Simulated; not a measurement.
# Sc2In: structure types compared, part 2 of 3

Aim: relax 2 candidate structures of Sc2In by the same steps and rank them by energy.

DFT PBE, scalar-relativistic, plane waves, PAW.

### Step 7. A first look at the start (candidate B)

File input.yaml:

```yaml
crystal:
  lattice:
    - [6.0588411779, 0.0, 0.0]
    - [0.0, 6.0588411779, 0.0]
    - [0.0, 0.0, 3.9025056695]
  atoms:
    - { symbol: Sc, position: [0.306, 0.306, 0.0] }
    - { symbol: Sc, position: [0.194, 0.806, 0.5] }
    - { symbol: Sc, position: [0.694, 0.694, 0.0] }
    - { symbol: Sc, position: [0.806, 0.194, 0.5] }
    - { symbol: In, position: [0.0, 0.0, 0.0] }
    - { symbol: In, position: [0.5, 0.5, 0.5] }
basis:
  ecutwfc: 420
kpoints:
  mp_grid: { grid: [4, 4, 6] }
hamiltonian:
  xc: pbe
scf:
  occupations: { method: gaussian, width: 0.1 }
  lower_state_search: "off"
output:
  forces: true
  stress: true
  eigenvalues: true
```

Run with:

```console
> dft run input.yaml --threads 1 --pin off --max-ram 2560MiB --backend cpu --events-out ev --progress --plain --runs-dir out
```

Output (excerpt; [...] marks lines left out):

```text
Warning: RAYON_NUM_THREADS=1 ignored (pool sized by the plan → 1); use --threads N
[...]
Pseudopotentials: kind: paw
Pseudopotential: Sc, paw, valence charge 11, recommended cutoff 420 eV (normal), Sc.paw
Pseudopotential: In, paw, valence charge 13, recommended cutoff 420 eV (normal), In.paw
Functional definition: PBE
[...]
Crystal: 6 atoms, lattice volume = 143.259 Å³
[...]
  atom   3  Sc     0.98152582     0.98152582     0.00000000
  atom   4  Sc    -0.98152582     0.98152582     0.00000000
  atom   5  In     0.00000000    -0.00000000     0.00000000
  atom   6  In     0.00000000     0.00000000     0.00000000
[...]
--- Stress (GPa, compression-positive) ---
       18.521658       0.000000       0.000000
        0.000000      18.521658       0.000000
        0.000000       0.000000      27.826600
  P = ⅓ Tr σ = 21.6233 GPa (216.233 kbar)
--- Band table (eV; the first three rows and the last of 24) ---
[...]
```

It took 11 s on 1 thread of Intel Xeon Platinum 8259CL at 2.50GHz (Skylake/Cascade Lake), shared host; peak memory 0.5 GiB.

Read-out: pressure 21.6 GPa, largest force 1.39 eV/Å, gap on this mesh none (metal). Stress or forces are large, so a loose relaxation on a coarse mesh comes first.

### Step 8. A loose first relaxation (candidate B)

input.yaml: that of step 7 with these lines changed.

```diff
@@ -15,3 +15,3 @@
 kpoints:
-  mp_grid: { grid: [4, 4, 6] }
+  mp_grid: { grid: [4, 4, 4] }
 hamiltonian:
@@ -25 +25,6 @@
   eigenvalues: true
+relax:
+  adjacent_minimum: "off"
+  f_tol: 0.04
+  max_steps: 70
+  cell: { stress_tol: 0.4 }
```

Run with:

```console
> dft run input.yaml --threads 1 --pin off --max-ram 2560MiB --backend cpu --events-out ev --progress --plain --runs-dir out
```

Output:

```text
Warning: RAYON_NUM_THREADS=1 ignored (pool sized by the plan → 1); use --threads N
[... 9 set-up lines as earlier in the session ...]
Crystal: 6 atoms, lattice volume = 143.259 Å³
Basis set: ecut = 420 eV, 2793 PW (Γ), exchange–correlation on 90×90×54 points (8 copies of the dense FFT grid, shifted against one another)
Bands: 42, of which v1, the nominal top of the filled ones, is band 35 counted from 1 (34 counted from 0)
Symmetry: 16 space group operations
Space group: P42/mnm (ITA 136), of the structure as read, at distance tolerance 5.2e-5 Å
k-points: 18 of 64
[... 8 set-up lines as earlier in the session ...]
SCF iter   1: F=—  HF=-19734.520601 eV  |F-HF|=—  |Δ(HF+E_count)|=         —  Δρ=2.92e-3  dr2=9.86e-3  ethr=1.77e-3  ⟨swp⟩=5.9  Hψ=3075  notcnv=0
preconditioner: auto → Kerker (q_TF=auto, 2.421 Å⁻¹)  [metal: Δε(μ)=0.032 eV  Ē_g=9.724 eV  σ=0.100 eV  W_gap=0.18  n_scr=38 (ndim 8)  ℏωp=19.1 eV  f_vac=0.000  D(μ)=11.83/eV (n_scr^D=144)]
SCF iter   2: F=—  HF=-19734.520666 eV  |F-HF|=—  |Δ(HF+E_count)|=   6.49e-5  Δρ=1.63e-3  dr2=3.19e-3  ethr=1.41e-5  ⟨swp⟩=1.8  Hψ=969  notcnv=0
SCF iter   3: F=—  HF=-19734.520654 eV  |F-HF|=—  |Δ(HF+E_count)|=   1.13e-5  Δρ=3.28e-4  dr2=1.82e-4  ethr=4.55e-6  ⟨swp⟩=2.0  Hψ=912  notcnv=0
SCF iter   4: F=—  HF=-19734.520661 eV  |F-HF|=—  |Δ(HF+E_count)|=   6.70e-6  Δρ=9.93e-5  dr2=2.28e-5  ethr=2.60e-7  ⟨swp⟩=2.0  Hψ=873  notcnv=0
SCF iter   5: F=—  HF=-19734.520655 eV  |F-HF|=—  |Δ(HF+E_count)|=   5.73e-6  Δρ=3.10e-5  dr2=2.26e-6  ethr=3.26e-8  ⟨swp⟩=2.0  Hψ=886  notcnv=0
SCF iter   6: F=—  HF=-19734.520655 eV  |F-HF|=—  |Δ(HF+E_count)|=   2.69e-7  Δρ=9.11e-6  dr2=1.56e-7  ethr=3.23e-9  ⟨swp⟩=3.0  Hψ=1387  notcnv=0
SCF iter   7: F=-19734.520655 eV  HF=-19734.520655 eV  |F-HF|=3.40e-9  |Δ(HF+E_count)|=   1.46e-8  Δρ=2.20e-6  dr2=9.79e-9  ethr=1.43e-10  ⟨swp⟩=7.2  Hψ=2613  notcnv=0
SCF 1 converged in 7 iterations: F = -19734.520655 eV  dr2 = 9.79e-9
relax step   1: F+E_penalty+E_count = -19734.52065509 eV  Δ(F+E_penalty+E_count) = +0.000e0 eV  max|allowed force component| = 9.907e-1 eV/Å  Δτ_max = 0.0000 Å  P = +21.627 GPa  Ω = 143.259 Å³  (7 SCF iters, dr2 threshold 1.00e-7 eV, accepted)
Crystal: 6 atoms, lattice volume = 161.759 Å³
Basis set: ecut = 420 eV, 3169 PW (Γ), exchange–correlation on 90×90×54 points (8 copies of the dense FFT grid, shifted against one another)
[... 2 set-up lines as earlier in the session ...]
iter 1 solved again at ethr=2.44e-4 eV; its pass at ethr=3.10e-3 eV (dr2=1.71e-1 eV) is discarded
SCF iter   1: F=—  HF=-19736.442285 eV  |F-HF|=—  |Δ(HF+E_count)|=         —  Δρ=7.96e-3  dr2=1.73e-1  ethr=2.44e-4  ⟨swp⟩=1.2  Hψ=4274  notcnv=0
preconditioner: auto → Kerker (q_TF=auto, 2.373 Å⁻¹)  [metal: Δε(μ)=0.020 eV  Ē_g=9.564 eV  σ=0.100 eV  W_gap=0.11  n_scr=38 (ndim 8)  ℏωp=18.0 eV  f_vac=0.000  D(μ)=11.48/eV (n_scr^D=128)]
SCF iter   2: F=—  HF=-19736.405047 eV  |F-HF|=—  |Δ(HF+E_count)|=   3.72e-2  Δρ=4.02e-3  dr2=5.51e-2  ethr=2.44e-4  ⟨swp⟩=2.3  Hψ=1047  notcnv=0
SCF iter   3: F=—  HF=-19736.389668 eV  |F-HF|=—  |Δ(HF+E_count)|=   1.54e-2  Δρ=1.10e-3  dr2=5.11e-3  ethr=7.87e-5  ⟨swp⟩=2.1  Hψ=928  notcnv=0
SCF iter   4: F=—  HF=-19736.388644 eV  |F-HF|=—  |Δ(HF+E_count)|=   1.02e-3  Δρ=2.68e-4  dr2=2.64e-4  ethr=7.30e-6  ⟨swp⟩=2.1  Hψ=985  notcnv=0
SCF iter   5: F=—  HF=-19736.388605 eV  |F-HF|=—  |Δ(HF+E_count)|=   3.87e-5  Δρ=7.56e-5  dr2=1.20e-5  ethr=3.78e-7  ⟨swp⟩=2.0  Hψ=923  notcnv=0
SCF iter   6: F=—  HF=-19736.388605 eV  |F-HF|=—  |Δ(HF+E_count)|=   6.85e-7  Δρ=2.04e-5  dr2=6.26e-7  ethr=1.71e-8  ⟨swp⟩=2.0  Hψ=1330  notcnv=0
SCF iter   7: F=-19736.388605 eV  HF=-19736.388605 eV  |F-HF|=4.39e-9  |Δ(HF+E_count)|=   7.42e-8  Δρ=6.55e-6  dr2=6.32e-8  ethr=8.57e-10  ⟨swp⟩=7.4  Hψ=3008  notcnv=0
SCF 2 converged in 7 iterations: F = -19736.388605 eV  dr2 = 6.32e-8
relax step   2: F+E_penalty+E_count = -19736.38860467 eV  Δ(F+E_penalty+E_count) = -1.868e0 eV  max|allowed force component| = 2.330e-2 eV/Å  Δτ_max = 0.0563 Å  P = +8.902 GPa  Ω = 161.759 Å³  energy of the carried Pulay correction = -3.847e-3 eV  (7 SCF iters, dr2 threshold 6.00e-7 eV, accepted)
Crystal: 6 atoms, lattice volume = 178.072 Å³
Basis set: ecut = 420 eV, 3419 PW (Γ), exchange–correlation on 90×90×54 points (8 copies of the dense FFT grid, shifted against one another)
iter 1 solved again at ethr=6.27e-5 eV; its pass at ethr=3.10e-3 eV (dr2=4.39e-2 eV) is discarded
SCF iter   1: F=—  HF=-19736.961476 eV  |F-HF|=—  |Δ(HF+E_count)|=         —  Δρ=4.15e-3  dr2=4.95e-2  ethr=6.27e-5  ⟨swp⟩=1.0  Hψ=3961  notcnv=0
preconditioner: auto → Kerker (q_TF=auto, 2.335 Å⁻¹)  [metal: Δε(μ)=0.010 eV  Ē_g=9.313 eV  σ=0.100 eV  W_gap=0.06  n_scr=38 (ndim 8)  ℏωp=17.2 eV  f_vac=0.000  D(μ)=13.27/eV (n_scr^D=160)]
SCF iter   2: F=—  HF=-19736.950519 eV  |F-HF|=—  |Δ(HF+E_count)|=   1.10e-2  Δρ=2.05e-3  dr2=1.38e-2  ethr=6.27e-5  ⟨swp⟩=2.7  Hψ=1115  notcnv=0
SCF iter   3: F=—  HF=-19736.946862 eV  |F-HF|=—  |Δ(HF+E_count)|=   3.66e-3  Δρ=6.35e-4  dr2=1.58e-3  ethr=1.97e-5  ⟨swp⟩=2.1  Hψ=1090  notcnv=0
SCF iter   4: F=—  HF=-19736.946617 eV  |F-HF|=—  |Δ(HF+E_count)|=   2.45e-4  Δρ=1.55e-4  dr2=1.21e-4  ethr=2.25e-6  ⟨swp⟩=2.1  Hψ=889  notcnv=0
SCF iter   5: F=—  HF=-19736.946601 eV  |F-HF|=—  |Δ(HF+E_count)|=   1.59e-5  Δρ=5.27e-5  dr2=6.79e-6  ethr=1.73e-7  ⟨swp⟩=2.0  Hψ=918  notcnv=0
SCF iter   6: F=-19736.946601 eV  HF=-19736.946601 eV  |F-HF|=7.62e-8  |Δ(HF+E_count)|=   2.54e-7  Δρ=1.68e-5  dr2=4.03e-7  ethr=8.57e-10  ⟨swp⟩=6.4  Hψ=3910  notcnv=0
SCF 3 converged in 6 iterations: F = -19736.946601 eV  dr2 = 4.03e-7
relax step   3: F+E_penalty+E_count = -19736.94660094 eV  Δ(F+E_penalty+E_count) = -5.580e-1 eV  max|allowed force component| = 3.183e-2 eV/Å  Δτ_max = 0.0098 Å  P = +2.496 GPa  Ω = 178.072 Å³  energy of the carried Pulay correction = -6.677e-3 eV  (6 SCF iters, dr2 threshold 6.00e-7 eV, accepted)
[... from here on, the SCF cycles and remarks between the steps are left out ...]
relax step   4: F+E_penalty+E_count = -19737.04548366 eV  Δ(F+E_penalty+E_count) = -9.888e-2 eV  max|allowed force component| = 7.101e-2 eV/Å  Δτ_max = 0.0400 Å  P = -0.334 GPa  Ω = 188.213 Å³  energy of the carried Pulay correction = -8.228e-3 eV  (6 SCF iters, dr2 threshold 6.00e-7 eV, accepted)
relax step   5: F+E_penalty+E_count = -19737.10123623 eV  Δ(F+E_penalty+E_count) = -5.575e-2 eV  max|allowed force component| = 6.523e-2 eV/Å  Δτ_max = 0.0595 Å  P = -1.236 GPa  Ω = 190.742 Å³  energy of the carried Pulay correction = -8.593e-3 eV  (6 SCF iters, dr2 threshold 6.00e-7 eV, accepted)
relax step   6: F+E_penalty+E_count = -19737.13708581 eV  Δ(F+E_penalty+E_count) = -3.585e-2 eV  max|allowed force component| = 3.851e-2 eV/Å  Δτ_max = 0.0746 Å  P = -1.382 GPa  Ω = 188.134 Å³  energy of the carried Pulay correction = -8.216e-3 eV  (7 SCF iters, dr2 threshold 6.00e-7 eV, accepted)
relax step   7: F+E_penalty+E_count = -19737.16009349 eV  Δ(F+E_penalty+E_count) = -2.301e-2 eV  max|allowed force component| = 1.875e-2 eV/Å  Δτ_max = 0.0175 Å  P = +0.468 GPa  Ω = 182.305 Å³  energy of the carried Pulay correction = -7.342e-3 eV  (6 SCF iters, dr2 threshold 6.00e-7 eV, accepted)
relax step   8: F+E_penalty+E_count = -19737.16246463 eV  Δ(F+E_penalty+E_count) = -2.371e-3 eV  max|allowed force component| = 2.219e-3 eV/Å  Δτ_max = 0.0003 Å  P = +0.029 GPa  Ω = 183.592 Å³  energy of the carried Pulay correction = -7.539e-3 eV  (6 SCF iters, dr2 threshold 6.00e-7 eV, accepted)
relax step   9: F+E_penalty+E_count = -19737.22672445 eV  Δ(F+E_penalty+E_count) = -6.426e-2 eV  max|allowed force component| = 5.134e-4 eV/Å  Δτ_max = 0.0000 Å  P = +0.637 GPa  Ω = 183.592 Å³  stress off target by 1.60e0 GPa  SCF on the basis re-selected at this cell (its energy is not comparable with the rows above)  (6 SCF iters)
relax step  10: F+E_penalty+E_count = -19737.24912330 eV  Δ(F+E_penalty+E_count) = -2.240e-2 eV  max|allowed force component| = 1.014e-2 eV/Å  Δτ_max = 0.0228 Å  P = +0.305 GPa  Ω = 184.184 Å³  energy of the carried Pulay correction = -7.172e-5 eV  (6 SCF iters, dr2 threshold 6.00e-7 eV, accepted)
relax step  11: F+E_penalty+E_count = -19737.25170760 eV  Δ(F+E_penalty+E_count) = -2.584e-3 eV  max|allowed force component| = 2.199e-3 eV/Å  Δτ_max = 0.0071 Å  P = -0.007 GPa  Ω = 185.110 Å³  energy of the carried Pulay correction = -2.042e-4 eV  (6 SCF iters, dr2 threshold 6.00e-7 eV, accepted)
Basis set: ecut = 420 eV, 3613 PW (Γ), exchange–correlation on 90×90×72 points (8 copies of the dense FFT grid, shifted against one another)
iter 1 solved again at ethr=7.40e-7 eV; its pass at ethr=3.10e-3 eV (dr2=5.18e-4 eV) is discarded
SCF iter   1: F=—  HF=-19737.251919 eV  |F-HF|=—  |Δ(HF+E_count)|=         —  Δρ=3.43e-5  dr2=2.91e-7  ethr=7.40e-7  ⟨swp⟩=3.4  Hψ=4820  notcnv=0
eigensolver tolerance schedule: the retry pair's looser diagonalisation over-reported the residual by 1779.22 of it (diagonalisation noise at 0.74 of the residual, at the tolerance the schedule requests for it); recorded, not acted on — ethr = c·dr2/N_el stays at c = 1.0e-1
preconditioner: auto → Kerker (q_TF=auto, 2.320 Å⁻¹)  [metal: Δε(μ)=0.007 eV  Ē_g=9.073 eV  σ=0.100 eV  W_gap=0.04  n_scr=38 (ndim 8)  ℏωp=16.8 eV  f_vac=0.000  D(μ)=13.65/eV (n_scr^D=152)]
SCF iter   2: F=—  HF=-19737.251891 eV  |F-HF|=—  |Δ(HF+E_count)|=   2.77e-5  Δρ=1.78e-5  dr2=7.66e-8  ethr=4.16e-10  ⟨swp⟩=3.3  Hψ=1463  notcnv=0
iter 3 did not close the SCF: its close was put off for the readings that it lacked (scf_convergence_deferred on its scf_iter line)
SCF iter   3: F=-19737.251892 eV  HF=-19737.251892 eV  |F-HF|=1.15e-9  |Δ(HF+E_count)|=   4.20e-7  Δρ=1.56e-6  dr2=1.56e-9  ethr=1.09e-10  ⟨swp⟩=2.0  Hψ=1236  notcnv=0
iter 4 did not close the SCF: its close was put off for the readings that it lacked (scf_convergence_deferred on its scf_iter line)
SCF iter   4: F=-19737.251892 eV  HF=-19737.251892 eV  |F-HF|=3.64e-12  |Δ(HF+E_count)|=   1.61e-9  Δρ=2.64e-7  dr2=1.25e-10  ethr=2.23e-12  ⟨swp⟩=3.0  Hψ=1519  notcnv=0
iter 5 did not close the SCF: its close was put off for the readings that it lacked (scf_convergence_deferred on its scf_iter line)
SCF iter   5: F=-19737.251892 eV  HF=-19737.251892 eV  |F-HF|=3.64e-12  |Δ(HF+E_count)|=  1.46e-11  Δρ=9.74e-8  dr2=2.95e-11  ethr=1.00e-12  ⟨swp⟩=1.0  Hψ=756  notcnv=0
iter 6 did not close the SCF: its close was put off for the readings that it lacked (scf_convergence_deferred on its scf_iter line)
SCF iter   6: F=-19737.251892 eV  HF=-19737.251892 eV  |F-HF|=1.09e-11  |Δ(HF+E_count)|=  3.64e-12  Δρ=2.62e-8  dr2=2.56e-12  ethr=1.00e-12  ⟨swp⟩=1.0  Hψ=756  notcnv=0
SCF iter   7: F=-19737.251892 eV  HF=-19737.251892 eV  |F-HF|=3.64e-12  |Δ(HF+E_count)|=  7.28e-12  Δρ=7.35e-9  dr2=1.75e-13  ethr=1.00e-12  ⟨swp⟩=1.1  Hψ=1596  notcnv=0
SCF 12 converged in 7 iterations: F = -19737.251892 eV  dr2 = 1.75e-13
relax step  12: F+E_penalty+E_count = -19737.25189160 eV  Δ(F+E_penalty+E_count) = -1.840e-4 eV  max|allowed force component| = 2.194e-3 eV/Å  Δτ_max = 0.0000 Å  P = -0.008 GPa  Ω = 185.110 Å³  stress off target by 3.16e-2 GPa  SCF on the basis re-selected at this cell (its energy is not comparable with the rows above)  (7 SCF iters)
basis re-selected at this cell: Δ(F+E_penalty+E_count) = -1.840e-4 eV, ΔP = -0.001 GPa vs the last step (what re-selecting the basis moved, of the pressure what is left beyond the Pulay correction that the steps carried, after the strain that the cell walked since its last selection, with what the two solves' SCF thresholds leave and, on support functions, any second-order correction that the steps lacked; it is no measure of the basis error at this ecutwfc). The dense FFT grid was sized anew with the basis: this SCF ran on 45×45×36 points, the steps before it on 45×45×32, so part of this shift can come from that change (see relax.cell in the input reference). This SCF's stress stands 3.16e-2 GPa from its target on what of the cell is left free (relax.cell.stress_tol is 4.00e-1 GPa) and its largest allowed force component is 2.19e-3 eV/Å (relax.f_tol is 4.00e-2 eV/Å): within both
SCF converged after 7 iterations
Free energy (F): -19737.251892 eV
Harris-Foulkes:  -19737.251892 eV  (|F-HF|=3.64e-12)
Internal energy: -19737.183634 eV  (E = F + TS)
E sigma→0 (E₀):  -19737.217763 eV
Entropy (-TS):   -0.068258 eV (-11.376 meV/atom)
Fermi energy:    7.264506 eV
--- Per-component energies (eV) ---
  E_band       = -904.379116
  E_kinetic    = 1523.557581
  E_local      = -6767.702135  (includes V_loc(G=0)·N_el)
  E_nonlocal   = 1061.740359
  E_hartree    = 2527.347905
  E_xc         = -846.923235
  E_vxc        = -713.658274  (∫ρ·V_xc dr)
  E_paw        = -12126.234666  (= ΣΔE_a)
  E_vpaw       = -1063.012534  (= ΣTr[D̂ρ^β])
  E_aug_tail   = 0.000090  (compensation charges beyond the density's cutoff)
  E_ewald      = -5108.969533
  E_smearing   = -0.068258  (= −TS)
  E_closure    = 0.000000  (closes the sum)
  Σ components = -19737.251892   (vs F -19737.251892, Δ=0.00e0)
--- Forces (eV/Å), atoms counted from 1 ---
  atom   1  Sc    -0.00219447    -0.00219447     0.00000000
  atom   2  Sc     0.00219447    -0.00219447     0.00000000
  atom   3  Sc     0.00219447     0.00219447     0.00000000
  atom   4  Sc    -0.00219447     0.00219447     0.00000000
  atom   5  In     0.00000000     0.00000000     0.00000000
  atom   6  In     0.00000000     0.00000000     0.00000000
  max |Σ_I F_I| component: 1.30e-18 eV/Å
--- Stress (GPa, compression-positive) ---
        0.003752       0.000000       0.000000
        0.000000       0.003752       0.000000
        0.000000       0.000000      -0.031560
  P = ⅓ Tr σ = -0.0080 GPa (-0.080 kbar)
--- Band table (eV; the first three rows and the last of 18) ---
  k-point 0: bands = ["-43.0151", "-43.0108", "-42.9942", "-42.9942", "-21.7262", "-21.7262", "-21.7241", "-21.7002", "-21.6316", "-21.6232", "-21.6036", "-21.5995", "-21.5995", "-21.5954", "-21.4345", "-21.4345", "-6.7546", "-6.7138", "-6.6785", "-6.6785", "-6.6339", "-6.6314", "-6.6150", "-6.6124", "-6.6099", "-6.6099", "0.5644", "2.3188", "5.1602", "5.1602", "5.8614", "6.7913", "6.9355", "7.0516", "7.0662", "7.0662", "7.2041", "7.7705", "8.1257", "8.1547", "8.1547", "8.4285"]
  k-point 1: bands = ["-43.0144", "-43.0114", "-42.9943", "-42.9943", "-21.7260", "-21.7260", "-21.7205", "-21.7037", "-21.6318", "-21.6165", "-21.6108", "-21.5990", "-21.5990", "-21.5980", "-21.4350", "-21.4350", "-6.7453", "-6.7162", "-6.6883", "-6.6883", "-6.6344", "-6.6326", "-6.6142", "-6.6123", "-6.6108", "-6.6108", "0.9246", "2.2953", "5.4346", "5.5501", "5.5501", "5.6808", "6.9163", "6.9163", "7.0633", "7.2200", "7.4482", "7.6100", "8.1214", "8.1667", "8.1667", "8.4910"]
  k-point 2: bands = ["-43.0128", "-43.0128", "-42.9943", "-42.9943", "-21.7259", "-21.7259", "-21.7120", "-21.7120", "-21.6244", "-21.6244", "-21.6058", "-21.6058", "-21.5985", "-21.5985", "-21.4355", "-21.4355", "-6.7273", "-6.7273", "-6.6981", "-6.6981", "-6.6344", "-6.6344", "-6.6129", "-6.6129", "-6.6116", "-6.6116", "1.7775", "1.7775", "5.0258", "5.0258", "6.3482", "6.3482", "6.3969", "6.3969", "7.3513", "7.3513", "7.3957", "7.3957", "8.2709", "8.2709", "8.4454", "8.4454"]
  k-point 17: bands = ["-43.0127", "-43.0127", "-42.9944", "-42.9944", "-21.7316", "-21.7316", "-21.7079", "-21.7079", "-21.6330", "-21.6330", "-21.5972", "-21.5972", "-21.5967", "-21.5967", "-21.4356", "-21.4356", "-6.7275", "-6.7275", "-6.6984", "-6.6984", "-6.6332", "-6.6332", "-6.6128", "-6.6128", "-6.6118", "-6.6118", "2.0103", "2.0103", "5.0674", "5.0674", "5.4568", "5.4568", "6.1923", "6.1923", "7.5452", "7.5452", "8.0640", "8.0640", "8.2280", "8.2280", "8.2389", "8.2389"]
--- Relaxed structure (10 steps of the walk, 10 accepted, 2 SCFs on fresh bases) ---
  F+E_penalty+E_count = -19737.25189160 eV   max|allowed force component| = 2.194e-3 eV/Å   (the final SCF, on the basis selected at the relaxed cell)
  cell:  # Å, volume = 185.1097 Å³
    - [6.151879403139372, -3.846906170536756e-33, 0.0]
    - [-6.634519337592375e-33, 6.151879403139371, 0.0]
    - [0.0, 0.0, 4.891177827014341]
  atoms:
    - { symbol: Sc, position: [0.322388898999099, 0.32238889899909895, 0.0] }
    - { symbol: Sc, position: [0.17761110100090102, 0.822388898999099, 0.5] }
    - { symbol: Sc, position: [0.677611101000901, 0.677611101000901, 0.0] }
    - { symbol: Sc, position: [0.822388898999099, 0.177611101000901, 0.5] }
    - { symbol: In, position: [4.7718791570912657e-20, 2.855671433071756e-19, 0.0] }
    - { symbol: In, position: [0.5, 0.5, 0.5] }
```

It took 2.1 min on 1 thread of Intel Xeon Platinum 8259CL at 2.50GHz (Skylake/Cascade Lake), shared host; peak memory 0.55 GiB.

Relaxation path:

```
step  energy from step 1 (eV/cell)  largest force component (eV/Å)  pressure (GPa)  volume (Å³)
   1                        0.0000                          0.9907           21.63       143.26
   2                       -1.8679                          0.0233            8.90       161.76
   3                       -2.4259                          0.0318            2.50       178.07
   4                       -2.5248                          0.0710           -0.33       188.21
   5                       -2.5806                          0.0652           -1.24       190.74
   6                       -2.6164                          0.0385           -1.38       188.13
   7                       -2.6394                          0.0188            0.47       182.31
   8                       -2.6418                          0.0022            0.03       183.59
   9                       -2.7061                          0.0005            0.64       183.59
  10                       -2.7285                          0.0101            0.30       184.18
  11                       -2.7311                          0.0022           -0.01       185.11
  12                       -2.7312                          0.0022           -0.01       185.11
```

Step 1 is the start. Steps 9, 12 each repeat the geometry before them on a plane-wave basis chosen anew, so the energy can jump there without any move.

|  | before | after | change |
| --- | --- | --- | --- |
| a (Å) | 6.059 | 6.152 | +1.5 % |
| b (Å) | 6.059 | 6.152 | +1.5 % |
| c (Å) | 3.903 | 4.891 | +25.3 % |
| volume (Å³/atom) | 23.88 | 30.85 | +29.2 % |
| shortest distance (Å) | 2.563 | 2.805 | +9.4 % |
| space group (0.01 Å) | P4_2/mnm | P4_2/mnm | same |

Forces and stress were held to the start's 16 operations: a distortion of lower symmetry was not tested.

[end of part 2 of 3]
